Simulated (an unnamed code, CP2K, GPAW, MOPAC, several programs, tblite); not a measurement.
**What each method gives for BiPbO2F (P3m1)**

A 5-atom cell of BiPbO2F (P3m1) from a materials database, relaxed with r2SCAN+rVV10 in the unnamed code, was computed with several methods. It is trigonal, P3m1 (No. 156); a = 3.955 Å, c = 6.118 Å in the conventional setting, 16.57 Å³ an atom. Around Bi lie 4 O at 2.15–2.35 Å and 3 F at 2.65 Å; around Pb lie 4 O at 2.38–2.41 Å and 3 F at 2.94 Å; around O lie 3 Bi at 2.35 Å and 1 Pb at 2.38 Å; around O lie 1 Bi at 2.15 Å and 3 Pb at 2.41 Å; around F lie 3 Bi at 2.65 Å and 3 Pb at 2.94 Å. Calculated for a static, non-magnetic cell.

```cif
data_structure
_symmetry_space_group_name_H-M 'P3m1'
_symmetry_Int_Tables_number 156
_cell_length_a 3.9550
_cell_length_b 3.9550
_cell_length_c 6.1176
_cell_angle_alpha 90.000
_cell_angle_beta 90.000
_cell_angle_gamma 120.000
_cell_volume 82.87
loop_
_atom_site_label
_atom_site_type_symbol
_atom_site_symmetry_multiplicity
_atom_site_Wyckoff_symbol
_atom_site_fract_x
_atom_site_fract_y
_atom_site_fract_z
_atom_site_occupancy
Bi1 Bi 1 a 0.00000 0.00000 0.70942 1
Pb1 Pb 1 b 0.33333 0.66667 0.23219 1
O1 O 1 b 0.33333 0.66667 0.62202 1
O2 O 1 a 0.00000 0.00000 0.35839 1
F1 F 1 c 0.66667 0.33333 0.92868 1
```

Gaps and times are for a single point on this cell; volume and bulk modulus come from each method's own relaxation or energy curve at fixed shape, which is too stiff where a cell has free coordinates or axes. Times are rough, from shared hosts (Arm Neoverse V2), and each method has its own mesh and cell size. A double dagger marks a value from a curve with shape and coordinates held. A star marks a curve whose lowest point is an end point. PM6 (MOPAC), PM7 (MOPAC), GFN1-xTB (tblite), GFN2-xTB (tblite) treat a cluster of cells at its zone centre, which samples few k points: where these miss a band edge, the gap comes out too large for that reason alone. Gaps from k meshes are read at a limited set of points (mesh, symmetry points, PBE's band edges), so each method's own least gap may be somewhat smaller. xTB and the PM methods were fitted mostly to molecules, and can miss a solid's gap by electronvolts. Minimal bases can be far off for gaps. Curves at held shape can't give the bulk modulus of a layered or molecular crystal, so none is listed. GLLB-SC's gap includes the derivative discontinuity. d marks a direct gap, i an indirect one (no mark: not told apart), a dash a value that wasn't computed or didn't pass its checks.

```csv
method,kind,gap (eV),own volume (Å³/atom),bulk modulus (GPa),atoms computed,processor time
GFN1-xTB (tblite),tight binding,3.69,15.77‡,–,90,–
"light PBE (260 eV, its own mesh)",light plane-wave,2.12 i,–,–,5,3.9 s
GFN2-xTB (tblite),tight binding,3.10,17.15‡,–,90,–
PM6 (MOPAC),semi-empirical,6.42,–,–,90,–
PM7 (MOPAC),semi-empirical,5.77,–,–,90,–
PBE/SZV (CP2K),small basis,1.59 i,18.45*‡,–,5,–
PBE/DZVP (CP2K),small basis,1.96 i,17.70‡,–,5,–
PBE,semilocal,2.14 i,–,–,5,39 s
GLLB-SC (GPAW),model potential,3.88,–,–,5,–
r2SCAN,semilocal,2.55 i,–,–,5,89 s
```

Against r2SCAN (2.55 eV) the nearest gap at the points sampled is that of PBE (-0.41 eV) and the farthest that of PM6 (MOPAC) (+3.87 eV). r2SCAN is only a yardstick of convenience: semilocal gaps usually lie below measured ones, which GLLB-SC and hybrids aim to mend.

Spin-orbit coupling is left out, which matters wherever the heavy atoms make up the band edges.
